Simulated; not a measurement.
## Re2C: the effect of target pressure

Crystal: Re2C.

```
CELL_PARAMETERS angstrom
2.85577 0.00000 0.00000
-1.42789 2.47317 0.00000
0.00000 0.00000 9.86286
ATOMIC_POSITIONS crystal
Re 0.33333 0.66667 0.89165
Re 0.66667 0.33333 0.39165
Re 0.66667 0.33333 0.10835
Re 0.33333 0.66667 0.60835
C 0.66667 0.33333 0.75000
C 0.33333 0.66667 0.25000
```

The cell is a database's computed one.

Alike in all runs:

| Property | Result |
| --- | --- |
| Program | unnamed code |
| Task | relaxation of cell and atoms |
| Functional | r2SCAN |
| Potentials or basis | built-in PAW |
| Cutoff | 500 eV (not typed: the program's choice for these potentials) |
| k mesh | 11 × 11 × 3 |
| Occupations | fermi-dirac, width 0.05 eV |
| Spin | no spin polarisation |

Each run relaxes the cell or the atoms first.

Problem. One run gave: relaxed volume 11.03 Å³/atom. Which target pressure did it use?
A. 0 GPa
B. 2 GPa
C. 30 GPa
D. 20 GPa
E. 5 GPa

Solution. D.

```csv
target pressure,relaxed volume (Å³/atom)
0 GPa,11.52
2 GPa,11.46
5 GPa,11.38
10 GPa,11.26
20 GPa,11.03
30 GPa,10.82
```

Caveats: the plane-wave basis is chosen anew once the cell has moved, so the energies of steps on either side of that aren't comparable; the PAW data sets come from PBE, with cores solved anew for the run's functional, which leaves a small shift of forces and pressure.

Cost: 6 timed runs behind this (r2SCAN cell relaxation; inputs of 6 atoms) took 14 to 20 s of wall time each (median 17 s), on 2 threads of Intel Xeon 6975P-C (Granite Rapids). Launch command: `dft run input.yaml --threads 2 --pin off --max-ram 5632MiB --backend cpu --events-out ev --progress --plain --runs-dir out`. The hosts were shared, so the times are rough. The program was a development build.
